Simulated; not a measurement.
# K2NaBiF6: normal modes, part 2 of 3

This session takes K2NaBiF6 and sets out to relax the cell and compute the harmonic modes.

DFT PBEsol, scalar-relativistic, plane waves, PAW. Earlier steps stand in the parts before.

## 3. Relaxing cell and atoms

input.yaml, as its differences from that of step 2:

```diff
@@ -23,3 +23,3 @@
 scf:
-  occupations: { method: gaussian, width: 0.1 }
+  occupations: { method: gaussian, width: 0.02 }
 output:
@@ -28 +28,6 @@
   eigenvalues: true
+relax:
+  adjacent_minimum: "off"
+  f_tol: 0.005
+  max_steps: 80
+  cell: { stress_tol: 0.05 }
```

Started as:

```sh
$ dft run input.yaml --threads 2 --pin off --max-ram 5120MiB --backend cpu --events-out ev --progress --plain --runs-dir out
```

What it wrote:

```text
Warning: RAYON_NUM_THREADS=2 ignored (pool sized by the plan → 2); use --threads N
Engine: dft, aarch64-unknown-linux-gnu
[... 6 set-up lines as earlier in the session ...]
  exchange = pbesol_x
  correlation = pbesol_c
Crystal: 10 atoms, lattice volume = 187.272 Å³
Basis set: ecut = 420 eV, 3695 PW (Γ), exchange–correlation on 90×90×90 points (8 copies of the dense FFT grid, shifted against one another)
Bands: 52, of which v1, the nominal top of the filled ones, is band 42 counted from 1 (41 counted from 0)
Symmetry: 48 space group operations
Space group: Fm-3m (ITA 225), of the structure as read, at distance tolerance 5.7e-5 Å
k-points: 8 of 64
Non-local potential: K, projectors of the file, l = 0: 3, l = 1: 2, l = 2: 2
Non-local potential: Na, projectors of the file, l = 0: 3, l = 1: 2, l = 2: 1
Non-local potential: Bi, projectors of the file, l = 0: 2, l = 1: 2, l = 2: 2, l = 3: 2
Non-local potential: F, projectors of the file, l = 0: 2, l = 1: 2, l = 2: 1
PAW form: soft (Blöchl's): semilocal exchange-correlation on the pseudo side does not see the compensation charge
PAW frozen core: K, regenerated for the run's functional, and the local potential with it (the file was generated under x = pbe(κ = 0.804, μ = 0.2195149727645171), c = pbe(β = 0.06672455060314922))
PAW frozen core: Na, regenerated for the run's functional, and the local potential with it (the file was generated under x = pbe(κ = 0.804, μ = 0.2195149727645171), c = pbe(β = 0.06672455060314922))
PAW frozen core: Bi, regenerated for the run's functional, and the local potential with it (the file was generated under x = pbe(κ = 0.804, μ = 0.2195149727645171), c = pbe(β = 0.06672455060314922))
PAW frozen core: F, regenerated for the run's functional, and the local potential with it (the file was generated under x = pbe(κ = 0.804, μ = 0.2195149727645171), c = pbe(β = 0.06672455060314922))
PAW one-centre angular grid: K, 110 points (default); XC on 64 Gauss nodes
PAW one-centre angular grid: Na, 110 points (default); XC on 64 Gauss nodes
PAW one-centre angular grid: Bi, 590 points (default); XC on 64 Gauss nodes
PAW one-centre angular grid: F, 110 points (default); XC on 64 Gauss nodes
Initial density: superposition of atomic densities (neutral atoms: chi_scale 0, normalization atom), corrected by the library's trained network
Initial wavefunctions: pseudopotential atomic-orbital guess
Functional: x = pbesol(κ = 0.804, μ = 0.12345679012345678), c = pbesol(β = 0.046)
SCF iter   1: F=—  HF=-21561.836383 eV  |F-HF|=—  |Δ(HF+E_count)|=         —  Δρ=1.15e-2  dr2=1.70e-1  ethr=1.77e-3  ⟨swp⟩=9.6  Hψ=2053  notcnv=0
preconditioner: auto → Resta (q_TF=auto, 2.387 Å⁻¹)  ε∞=2.8  [insulator: Δε(μ)=4.594 eV  Ē_g=17.938 eV  σ=0.020 eV  W_gap=1.00  n_scr=50 (ndim 8)  ℏωp=24.0 eV  f_vac=0.158  D(μ)=0.00/eV (n_scr^D=0)  ε∞_Penn≈2.8]
SCF iter   2: F=—  HF=-21561.792856 eV  |F-HF|=—  |Δ(HF+E_count)|=   4.35e-2  Δρ=3.40e-3  dr2=1.01e-2  ethr=2.03e-4  ⟨swp⟩=2.2  Hψ=800  notcnv=0  defer=38
SCF iter   3: F=—  HF=-21561.790163 eV  |F-HF|=—  |Δ(HF+E_count)|=   2.69e-3  Δρ=6.19e-4  dr2=5.30e-4  ethr=1.21e-5  ⟨swp⟩=2.0  Hψ=639  notcnv=0  defer=39
SCF iter   4: F=—  HF=-21561.790226 eV  |F-HF|=—  |Δ(HF+E_count)|=   6.28e-5  Δρ=1.18e-4  dr2=1.96e-5  ethr=6.31e-7  ⟨swp⟩=2.6  Hψ=776  notcnv=0  defer=39
SCF iter   5: F=—  HF=-21561.790338 eV  |F-HF|=—  |Δ(HF+E_count)|=   1.12e-4  Δρ=2.30e-5  dr2=8.74e-7  ethr=2.34e-8  ⟨swp⟩=2.0  Hψ=605  notcnv=0  defer=39
SCF iter   6: F=-21561.790340 eV  HF=-21561.790340 eV  |F-HF|=1.21e-7  |Δ(HF+E_count)|=   1.33e-6  Δρ=6.47e-6  dr2=8.58e-8  ethr=1.19e-10  ⟨swp⟩=11.8  Hψ=2104  notcnv=0
SCF 1 converged in 6 iterations: F = -21561.790340 eV  dr2 = 8.58e-8
relax step   1: F+E_penalty+E_count = -21561.79033980 eV  Δ(F+E_penalty+E_count) = +0.000e0 eV  max|allowed force component| = 1.747e-1 eV/Å  Δτ_max = 0.0000 Å  P = -1.929 GPa  Ω = 187.272 Å³  (6 SCF iters, dr2 threshold 1.00e-7 eV, accepted)
Crystal: 10 atoms, lattice volume = 180.745 Å³
Basis set: ecut = 420 eV, 3527 PW (Γ), exchange–correlation on 90×90×90 points (8 copies of the dense FFT grid, shifted against one another)
Initial density: handed on by an earlier stage of this run
Initial wavefunctions: those handed on with the density
iter 1 solved again at ethr=1.94e-5 eV; its pass at ethr=3.10e-3 eV (dr2=1.63e-2 eV) is discarded
SCF iter   1: F=—  HF=-21561.844249 eV  |F-HF|=—  |Δ(HF+E_count)|=         —  Δρ=3.02e-3  dr2=1.61e-2  ethr=1.94e-5  ⟨swp⟩=3.0  Hψ=1972  notcnv=0
preconditioner: auto → Resta (q_TF=auto, 2.401 Å⁻¹)  ε∞=2.8  [insulator: Δε(μ)=4.683 eV  Ē_g=18.210 eV  σ=0.020 eV  W_gap=1.00  n_scr=50 (ndim 8)  ℏωp=24.4 eV  f_vac=0.135  D(μ)=0.00/eV (n_scr^D=0)  ε∞_Penn≈2.8]
SCF iter   2: F=—  HF=-21561.838711 eV  |F-HF|=—  |Δ(HF+E_count)|=   5.54e-3  Δρ=1.82e-3  dr2=3.41e-3  ethr=1.92e-5  ⟨swp⟩=2.1  Hψ=650  notcnv=0
SCF iter   3: F=—  HF=-21561.837601 eV  |F-HF|=—  |Δ(HF+E_count)|=   1.11e-3  Δρ=6.62e-4  dr2=8.12e-4  ethr=4.06e-6  ⟨swp⟩=3.0  Hψ=829  notcnv=0
SCF iter   4: F=—  HF=-21561.837520 eV  |F-HF|=—  |Δ(HF+E_count)|=   8.02e-5  Δρ=1.70e-4  dr2=5.30e-5  ethr=9.66e-7  ⟨swp⟩=2.0  Hψ=562  notcnv=0
SCF iter   5: F=—  HF=-21561.837530 eV  |F-HF|=—  |Δ(HF+E_count)|=   9.73e-6  Δρ=5.23e-5  dr2=2.84e-6  ethr=6.31e-8  ⟨swp⟩=2.6  Hψ=781  notcnv=0
SCF iter   6: F=-21561.837533 eV  HF=-21561.837533 eV  |F-HF|=9.62e-8  |Δ(HF+E_count)|=   3.16e-6  Δρ=8.75e-6  dr2=1.43e-7  ethr=1.19e-9  ⟨swp⟩=7.5  Hψ=1755  notcnv=0
SCF 2 converged in 6 iterations: F = -21561.837533 eV  dr2 = 1.43e-7
relax step   2: F+E_penalty+E_count = -21561.83753346 eV  Δ(F+E_penalty+E_count) = -4.719e-2 eV  max|allowed force component| = 2.745e-1 eV/Å  Δτ_max = 0.0127 Å  P = +0.387 GPa  Ω = 180.745 Å³  energy of the carried Pulay correction = +1.751e-2 eV  (6 SCF iters, dr2 threshold 1.00e-6 eV, accepted)
Crystal: 10 atoms, lattice volume = 179.710 Å³
iter 1 solved again at ethr=4.45e-6 eV; its pass at ethr=3.10e-3 eV (dr2=3.73e-3 eV) is discarded
SCF iter   1: F=—  HF=-21561.856652 eV  |F-HF|=—  |Δ(HF+E_count)|=         —  Δρ=2.60e-3  dr2=4.42e-3  ethr=4.45e-6  ⟨swp⟩=3.1  Hψ=1723  notcnv=0
preconditioner: auto → Resta (q_TF=auto, 2.403 Å⁻¹)  ε∞=2.8  [insulator: Δε(μ)=4.729 eV  Ē_g=18.178 eV  σ=0.020 eV  W_gap=1.00  n_scr=50 (ndim 8)  ℏωp=24.5 eV  f_vac=0.131  D(μ)=0.00/eV (n_scr^D=0)  ε∞_Penn≈2.8]
SCF iter   2: F=—  HF=-21561.855507 eV  |F-HF|=—  |Δ(HF+E_count)|=   1.15e-3  Δρ=1.25e-3  dr2=7.12e-4  ethr=4.45e-6  ⟨swp⟩=2.0  Hψ=622  notcnv=0
SCF iter   3: F=—  HF=-21561.855464 eV  |F-HF|=—  |Δ(HF+E_count)|=   4.26e-5  Δρ=5.04e-4  dr2=1.26e-4  ethr=8.47e-7  ⟨swp⟩=2.0  Hψ=560  notcnv=0
SCF iter   4: F=—  HF=-21561.855442 eV  |F-HF|=—  |Δ(HF+E_count)|=   2.26e-5  Δρ=9.91e-5  dr2=6.60e-6  ethr=1.50e-7  ⟨swp⟩=2.0  Hψ=561  notcnv=0
SCF iter   5: F=-21561.855441 eV  HF=-21561.855441 eV  |F-HF|=3.96e-8  |Δ(HF+E_count)|=   8.14e-7  Δρ=1.29e-5  dr2=2.45e-7  ethr=1.19e-9  ⟨swp⟩=8.6  Hψ=1916  notcnv=0
SCF 3 converged in 5 iterations: F = -21561.855441 eV  dr2 = 2.45e-7
relax step   3: F+E_penalty+E_count = -21561.85544069 eV  Δ(F+E_penalty+E_count) = -1.791e-2 eV  max|allowed force component| = 9.054e-3 eV/Å  Δτ_max = 0.0193 Å  P = -0.051 GPa  Ω = 179.710 Å³  energy of the carried Pulay correction = +2.034e-2 eV  (5 SCF iters, dr2 threshold 1.00e-6 eV, accepted)
Crystal: 10 atoms, lattice volume = 179.355 Å³
Basis set: ecut = 420 eV, 3479 PW (Γ), exchange–correlation on 90×90×90 points (8 copies of the dense FFT grid, shifted against one another)
iter 1 solved again at ethr=7.66e-8 eV; its pass at ethr=3.10e-3 eV (dr2=6.44e-5 eV) is discarded
SCF iter   1: F=—  HF=-21561.856465 eV  |F-HF|=—  |Δ(HF+E_count)|=         —  Δρ=2.47e-4  dr2=7.76e-5  ethr=7.66e-8  ⟨swp⟩=2.0  Hψ=1806  notcnv=0
preconditioner: auto → Resta (q_TF=auto, 2.404 Å⁻¹)  ε∞=2.8  [insulator: Δε(μ)=4.745 eV  Ē_g=18.191 eV  σ=0.020 eV  W_gap=1.00  n_scr=50 (ndim 8)  ℏωp=24.5 eV  f_vac=0.128  D(μ)=0.00/eV (n_scr^D=0)  ε∞_Penn≈2.8]
SCF iter   2: F=—  HF=-21561.856417 eV  |F-HF|=—  |Δ(HF+E_count)|=   4.83e-5  Δρ=1.30e-4  dr2=1.30e-5  ethr=7.66e-8  ⟨swp⟩=2.0  Hψ=640  notcnv=0
SCF iter   3: F=—  HF=-21561.856402 eV  |F-HF|=—  |Δ(HF+E_count)|=   1.44e-5  Δρ=5.59e-5  dr2=3.54e-6  ethr=1.55e-8  ⟨swp⟩=2.0  Hψ=535  notcnv=0
SCF iter   4: F=—  HF=-21561.856510 eV  |F-HF|=—  |Δ(HF+E_count)|=   1.08e-4  Δρ=1.02e-5  dr2=2.12e-7  ethr=4.22e-9  ⟨swp⟩=2.4  Hψ=609  notcnv=0
SCF iter   5: F=—  HF=-21561.856510 eV  |F-HF|=—  |Δ(HF+E_count)|=   2.79e-8  Δρ=2.98e-6  dr2=7.63e-9  ethr=2.52e-10  ⟨swp⟩=2.0  Hψ=750  notcnv=0
SCF iter   6: F=-21561.856510 eV  HF=-21561.856510 eV  |F-HF|=1.01e-9  |Δ(HF+E_count)|=   4.55e-9  Δρ=8.16e-7  dr2=6.28e-10  ethr=7.84e-12  ⟨swp⟩=4.4  Hψ=1326  notcnv=0
SCF 4 converged in 6 iterations: F = -21561.856510 eV  dr2 = 6.28e-10
relax step   4: F+E_penalty+E_count = -21561.85651008 eV  Δ(F+E_penalty+E_count) = -1.069e-3 eV  max|allowed force component| = 2.926e-4 eV/Å  Δτ_max = 0.0015 Å  P = +0.001 GPa  Ω = 179.355 Å³  energy of the carried Pulay correction = +2.132e-2 eV  (6 SCF iters, dr2 threshold 6.59e-9 eV, accepted)
Initial wavefunctions: pseudopotential atomic-orbital guess (no wavefunctions were taken with the density)
iter 1 solved again at ethr=3.93e-8 eV; its pass at ethr=3.10e-3 eV (dr2=3.30e-5 eV) is discarded
SCF iter   1: F=—  HF=-21561.840454 eV  |F-HF|=—  |Δ(HF+E_count)|=         —  Δρ=3.32e-4  dr2=2.87e-5  ethr=3.93e-8  ⟨swp⟩=4.1  Hψ=3290  notcnv=0
preconditioner: auto → Resta (q_TF=auto, 2.404 Å⁻¹)  ε∞=2.8  [insulator: Δε(μ)=4.747 eV  Ē_g=18.193 eV  σ=0.020 eV  W_gap=1.00  n_scr=50 (ndim 8)  ℏωp=24.5 eV  f_vac=0.128  D(μ)=0.00/eV (n_scr^D=0)  ε∞_Penn≈2.8]
SCF iter   2: F=—  HF=-21561.840406 eV  |F-HF|=—  |Δ(HF+E_count)|=   4.85e-5  Δρ=1.43e-4  dr2=8.77e-6  ethr=3.41e-8  ⟨swp⟩=2.0  Hψ=712  notcnv=0
SCF iter   3: F=—  HF=-21561.840443 eV  |F-HF|=—  |Δ(HF+E_count)|=   3.71e-5  Δρ=6.78e-5  dr2=9.84e-7  ethr=1.04e-8  ⟨swp⟩=2.1  Hψ=524  notcnv=0
SCF iter   4: F=—  HF=-21561.840550 eV  |F-HF|=—  |Δ(HF+E_count)|=   1.07e-4  Δρ=2.13e-6  dr2=5.14e-9  ethr=1.17e-9  ⟨swp⟩=2.0  Hψ=712  notcnv=0
SCF iter   5: F=—  HF=-21561.840550 eV  |F-HF|=—  |Δ(HF+E_count)|=   2.79e-9  Δρ=4.99e-7  dr2=1.83e-10  ethr=6.12e-12  ⟨swp⟩=2.0  Hψ=752  notcnv=0
SCF iter   6: F=-21561.840550 eV  HF=-21561.840550 eV  |F-HF|=2.18e-11  |Δ(HF+E_count)|=  2.04e-10  Δρ=1.19e-7  dr2=1.05e-11  ethr=1.00e-12  ⟨swp⟩=4.8  Hψ=1512  notcnv=0
SCF 5 converged in 6 iterations: F = -21561.840550 eV  dr2 = 1.05e-11
relax step   5: F+E_penalty+E_count = -21561.84054963 eV  Δ(F+E_penalty+E_count) = +1.596e-2 eV  max|allowed force component| = 2.925e-4 eV/Å  Δτ_max = 0.0000 Å  P = -0.196 GPa  Ω = 179.355 Å³  stress off target by 1.96e-1 GPa  SCF on the basis re-selected at this cell (its energy is not comparable with the rows above)  (6 SCF iters)
basis re-selected at this cell: Δ(F+E_penalty+E_count) = +1.596e-2 eV, ΔP = -0.197 GPa vs the last step (what re-selecting the basis moved, of the pressure what is left beyond the Pulay correction that the steps carried, after the strain that the cell walked since its last selection, with what the two solves' SCF thresholds leave and, on support functions, any second-order correction that the steps lacked; it is no measure of the basis error at this ecutwfc). This SCF's stress stands 1.96e-1 GPa from its target on what of the cell is left free (relax.cell.stress_tol is 5.00e-2 GPa) and its largest allowed force component is 2.92e-4 eV/Å (relax.f_tol is 5.00e-3 eV/Å): not within both, so this SCF does not close the relaxation
Crystal: 10 atoms, lattice volume = 178.436 Å³
iter 1 solved again at ethr=4.12e-7 eV; its pass at ethr=3.10e-3 eV (dr2=3.46e-4 eV) is discarded
SCF iter   1: F=—  HF=-21561.843624 eV  |F-HF|=—  |Δ(HF+E_count)|=         —  Δρ=4.96e-4  dr2=4.03e-4  ethr=4.12e-7  ⟨swp⟩=2.5  Hψ=1852  notcnv=0  defer=1
preconditioner: auto → Resta (q_TF=auto, 2.406 Å⁻¹)  ε∞=2.8  [insulator: Δε(μ)=4.746 eV  Ē_g=18.206 eV  σ=0.020 eV  W_gap=1.00  n_scr=50 (ndim 8)  ℏωp=24.6 eV  f_vac=0.126  D(μ)=0.00/eV (n_scr^D=0)  ε∞_Penn≈2.8]
SCF iter   2: F=—  HF=-21561.843502 eV  |F-HF|=—  |Δ(HF+E_count)|=   1.23e-4  Δρ=2.74e-4  dr2=6.60e-5  ethr=4.12e-7  ⟨swp⟩=2.2  Hψ=652  notcnv=0
SCF iter   3: F=—  HF=-21561.843590 eV  |F-HF|=—  |Δ(HF+E_count)|=   8.85e-5  Δρ=1.11e-4  dr2=1.86e-5  ethr=7.86e-8  ⟨swp⟩=2.2  Hψ=605  notcnv=0
SCF iter   4: F=—  HF=-21561.843584 eV  |F-HF|=—  |Δ(HF+E_count)|=   6.02e-6  Δρ=2.27e-5  dr2=1.08e-6  ethr=2.21e-8  ⟨swp⟩=2.4  Hψ=660  notcnv=0
SCF iter   5: F=-21561.843584 eV  HF=-21561.843584 eV  |F-HF|=4.06e-8  |Δ(HF+E_count)|=   1.05e-7  Δρ=7.12e-6  dr2=5.43e-8  ethr=1.14e-10  ⟨swp⟩=5.9  Hψ=1905  notcnv=0
SCF 6 converged in 5 iterations: F = -21561.843584 eV  dr2 = 5.43e-8
relax step   6: F+E_penalty+E_count = -21561.84358437 eV  Δ(F+E_penalty+E_count) = -3.035e-3 eV  max|allowed force component| = 5.916e-4 eV/Å  Δτ_max = 0.0023 Å  P = -0.002 GPa  Ω = 178.436 Å³  energy of the carried Pulay correction = +2.473e-3 eV  (5 SCF iters, dr2 threshold 9.58e-8 eV, accepted)
iter 1 solved again at ethr=2.55e-8 eV; its pass at ethr=3.10e-3 eV (dr2=2.14e-5 eV) is discarded
SCF iter   1: F=—  HF=-21561.840611 eV  |F-HF|=—  |Δ(HF+E_count)|=         —  Δρ=5.73e-5  dr2=8.84e-7  ethr=2.55e-8  ⟨swp⟩=4.2  Hψ=3318  notcnv=0
preconditioner: auto → Resta (q_TF=auto, 2.406 Å⁻¹)  ε∞=2.8  [insulator: Δε(μ)=4.751 eV  Ē_g=18.209 eV  σ=0.020 eV  W_gap=1.00  n_scr=50 (ndim 8)  ℏωp=24.6 eV  f_vac=0.126  D(μ)=0.00/eV (n_scr^D=0)  ε∞_Penn≈2.8]
SCF iter   2: F=—  HF=-21561.840703 eV  |F-HF|=—  |Δ(HF+E_count)|=   9.18e-5  Δρ=2.51e-5  dr2=3.06e-7  ethr=1.05e-9  ⟨swp⟩=2.0  Hψ=752  notcnv=0
SCF iter   3: F=—  HF=-21561.840703 eV  |F-HF|=—  |Δ(HF+E_count)|=   1.58e-7  Δρ=1.19e-5  dr2=3.62e-8  ethr=3.65e-10  ⟨swp⟩=2.2  Hψ=602  notcnv=0
SCF iter   4: F=—  HF=-21561.840703 eV  |F-HF|=—  |Δ(HF+E_count)|=   5.28e-8  Δρ=6.05e-7  dr2=6.19e-10  ethr=4.31e-11  ⟨swp⟩=2.0  Hψ=712  notcnv=0
SCF iter   5: F=-21561.840703 eV  HF=-21561.840703 eV  |F-HF|=6.18e-11  |Δ(HF+E_count)|=  8.66e-10  Δρ=2.85e-7  dr2=9.58e-11  ethr=1.00e-12  ⟨swp⟩=5.9  Hψ=1572  notcnv=0
SCF 7 converged in 5 iterations: F = -21561.840703 eV  dr2 = 9.58e-11
relax step   7: F+E_penalty+E_count = -21561.84070283 eV  Δ(F+E_penalty+E_count) = +2.882e-3 eV  max|allowed force component| = 5.863e-4 eV/Å  Δτ_max = 0.0000 Å  P = -0.019 GPa  Ω = 178.436 Å³  stress off target by 1.86e-2 GPa  SCF on the basis re-selected at this cell (its energy is not comparable with the rows above)  (5 SCF iters)
basis re-selected at this cell: Δ(F+E_penalty+E_count) = +2.882e-3 eV, ΔP = -0.017 GPa vs the last step (what re-selecting the basis moved, of the pressure what is left beyond the Pulay correction that the steps carried, after the strain that the cell walked since its last selection, with what the two solves' SCF thresholds leave and, on support functions, any second-order correction that the steps lacked; it is no measure of the basis error at this ecutwfc). This SCF's stress stands 1.86e-2 GPa from its target on what of the cell is left free (relax.cell.stress_tol is 5.00e-2 GPa) and its largest allowed force component is 5.86e-4 eV/Å (relax.f_tol is 5.00e-3 eV/Å): within both
SCF converged after 5 iterations
Free energy (F): -21561.840703 eV
Harris-Foulkes:  -21561.840703 eV  (|F-HF|=6.18e-11)
Internal energy: -21561.840703 eV  (E = F + TS)
E sigma→0 (E₀):  -21561.840703 eV
Fermi energy:    5.438005 eV
--- Per-component energies (eV) ---
  E_band       = -785.635469
  E_kinetic    = 2165.981791
  E_local      = -7955.357897  (includes V_loc(G=0)·N_el)
  E_nonlocal   = 1153.018530
  E_hartree    = 2880.779250
  E_xc         = -930.465271
  E_vxc        = -1132.944788  (∫ρ·V_xc dr)
  E_paw        = -13446.596529  (= ΣΔE_a)
  E_vpaw       = -777.903090  (= ΣTr[D̂ρ^β])
  E_aug_tail   = 0.011655  (compensation charges beyond the density's cutoff)
  E_ewald      = -5429.827105
  E_core_change = 0.614872  (= ΣΔE_core)
  E_smearing   = -0.000000  (= −TS)
  E_closure    = 0.000000  (closes the sum)
  Σ components = -21561.840703   (vs F -21561.840703, Δ=0.00e0)
--- Forces (eV/Å), atoms counted from 1 ---
  atom   1  K      0.00000000     0.00000000     0.00000000
  atom   2  K     -0.00000000    -0.00000000    -0.00000000
  atom   3  Na     0.00000000    -0.00000000    -0.00000000
  atom   4  Bi     0.00000000    -0.00000000    -0.00000000
  atom   5  F     -0.00058633    -0.00000000     0.00000000
  atom   6  F      0.00000000    -0.00000000    -0.00058633
  atom   7  F      0.00058633    -0.00000000    -0.00000000
  atom   8  F      0.00000000    -0.00058633     0.00000000
  atom   9  F     -0.00000000     0.00058633     0.00000000
  atom  10  F      0.00000000     0.00000000     0.00058633
  max |Σ_I F_I| component: 3.04e-18 eV/Å
--- Stress (GPa, compression-positive) ---
       -0.018587      -0.000000      -0.000000
       -0.000000      -0.018587      -0.000000
       -0.000000      -0.000000      -0.018587
  P = ⅓ Tr σ = -0.0186 GPa (-0.186 kbar)
--- Band table (eV; the first three rows and the last of 8) ---
  k-point 0: bands = ["-44.6756", "-25.1296", "-25.1195", "-18.9826", "-18.9826", "-18.2582", "-18.1466", "-18.1466", "-18.1466", "-18.0377", "-18.0377", "-18.0377", "-16.8906", "-16.8906", "-16.6504", "-16.6504", "-16.6504", "-8.7053", "-8.7053", "-8.7053", "-8.6545", "-8.6545", "-8.6545", "-6.0992", "-1.0719", "-1.0719", "-1.0719", "0.1204", "0.1204", "0.1204", "0.6540", "0.6540", "0.8011", "0.8011", "0.8011", "0.8549", "0.8549", "0.8549", "1.1974", "1.1974", "1.1974", "2.3265", "8.3198", "8.3622", "8.3622", "8.3622", "10.5878", "10.5878", "12.2446", "12.3604", "12.3604", "12.3604"]
  k-point 1: bands = ["-44.6756", "-25.1279", "-25.1207", "-19.0002", "-19.0002", "-18.2737", "-18.1465", "-18.1465", "-18.1464", "-18.0151", "-17.9663", "-17.9663", "-17.0515", "-17.0515", "-16.6663", "-16.5444", "-16.5444", "-8.6941", "-8.6941", "-8.6846", "-8.6581", "-8.6581", "-8.6483", "-6.0444", "-1.2169", "-0.9763", "-0.9763", "0.1113", "0.1901", "0.1901", "0.5369", "0.5369", "0.5599", "0.6978", "0.6978", "0.8553", "0.8837", "0.8837", "1.0989", "1.0989", "1.1388", "2.6839", "7.8963", "8.5693", "8.5693", "9.3000", "10.8756", "10.8756", "11.7595", "12.1458", "12.2734", "12.2734"]
  k-point 2: bands = ["-44.6756", "-25.1241", "-25.1240", "-19.0166", "-19.0166", "-18.2872", "-18.1465", "-18.1465", "-18.1463", "-17.9944", "-17.8822", "-17.8822", "-17.1833", "-17.1833", "-16.6823", "-16.4811", "-16.4811", "-8.6733", "-8.6733", "-8.6714", "-8.6714", "-8.6537", "-8.6522", "-5.9878", "-1.3592", "-0.8605", "-0.8605", "0.1727", "0.2603", "0.2885", "0.2885", "0.4414", "0.4414", "0.5222", "0.5222", "0.9048", "0.9048", "0.9627", "1.0139", "1.0139", "1.0274", "2.9781", "7.8137", "8.7804", "8.7804", "9.9803", "11.4327", "11.4469", "11.4469", "11.9082", "11.9082", "12.2024"]
  k-point 7: bands = ["-44.6756", "-25.1239", "-25.1239", "-19.0073", "-19.0055", "-18.2067", "-18.1464", "-18.1463", "-18.1463", "-18.0417", "-18.0417", "-17.9225", "-17.1032", "-16.9422", "-16.6501", "-16.6501", "-16.5268", "-8.6819", "-8.6810", "-8.6653", "-8.6653", "-8.6366", "-8.6365", "-5.9765", "-1.0764", "-0.9209", "-0.9209", "0.1041", "0.1041", "0.2098", "0.3825", "0.5467", "0.5467", "0.6203", "0.7025", "0.7189", "0.7189", "0.7235", "0.7989", "1.0314", "1.0314", "3.0623", "8.4966", "8.4966", "8.6126", "11.1177", "11.1177", "11.1268", "11.5853", "11.7958", "11.7958", "12.3636"]
--- Relaxed structure (5 steps of the walk, 5 accepted, 2 SCFs on fresh bases) ---
  F+E_penalty+E_count = -21561.84070283 eV   max|allowed force component| = 5.863e-4 eV/Å   (the final SCF, on the basis selected at the relaxed cell)
  cell:  # Å, volume = 178.4365 Å³
    - [-9.888206351338003e-34, 4.4683914664313615, 4.4683914664313615]
    - [4.4683914664313615, -2.308840452405814e-34, 4.4683914664313615]
    - [4.4683914664313615, 4.4683914664313615, -2.706916392475782e-34]
  atoms:
    - { symbol: K, position: [0.75, 0.75, 0.75] }
    - { symbol: K, position: [0.25, 0.25, 0.25] }
    - { symbol: Na, position: [0.5, 0.5, 0.5] }
    - { symbol: Bi, position: [-9.311670213702696e-20, -2.077218739979842e-19, 9.311670213702699e-20] }
    - { symbol: F, position: [0.7495315411157415, 0.2504684588842583, 0.2504684588842583] }
    - { symbol: F, position: [0.2504684588842583, 0.2504684588842583, 0.7495315411157415] }
    - { symbol: F, position: [0.25046845888425806, 0.7495315411157417, 0.7495315411157418] }
    - { symbol: F, position: [0.2504684588842583, 0.7495315411157415, 0.2504684588842583] }
    - { symbol: F, position: [0.7495315411157417, 0.25046845888425806, 0.7495315411157418] }
    - { symbol: F, position: [0.7495315411157417, 0.7495315411157417, 0.25046845888425806] }
```

Wall time 18 s (2 threads of Arm Neoverse V1, shared host); peak memory 0.51 GiB.

Relaxation path:

```
step  energy from step 1 (eV/cell)  largest force component (eV/Å)  pressure (GPa)  volume (Å³)
   1                        0.0000                          0.1747           -1.93       187.27
   2                       -0.0472                          0.2745            0.39       180.75
   3                       -0.0651                          0.0091           -0.05       179.71
   4                       -0.0662                          0.0003            0.00       179.36
   5                       -0.0502                          0.0003           -0.20       179.36
   6                       -0.0532                          0.0006            0.00       178.44
   7                       -0.0504                          0.0006           -0.02       178.44
```

Step 1 is the start. Steps 5, 7 each repeat the geometry before them on a plane-wave basis chosen anew, so the energy can jump there without any move.

Lengths and angles in the start's conventional setting:

|  | before | after | change |
| --- | --- | --- | --- |
| a (Å) | 9.082 | 8.937 | -1.6 % |
| b (Å) | 9.082 | 8.937 | -1.6 % |
| c (Å) | 9.082 | 8.937 | -1.6 % |
| volume (Å³/atom) | 18.73 | 17.84 | -4.7 % |
| shortest distance (Å) | 2.264 | 2.230 | -1.5 % |
| space group (0.01 Å) | Fm-3m | Fm-3m | same |

The run keeps the 48 symmetry operations of the start, so it could not have lowered the symmetry.

(Continued in part 3 of 3.)
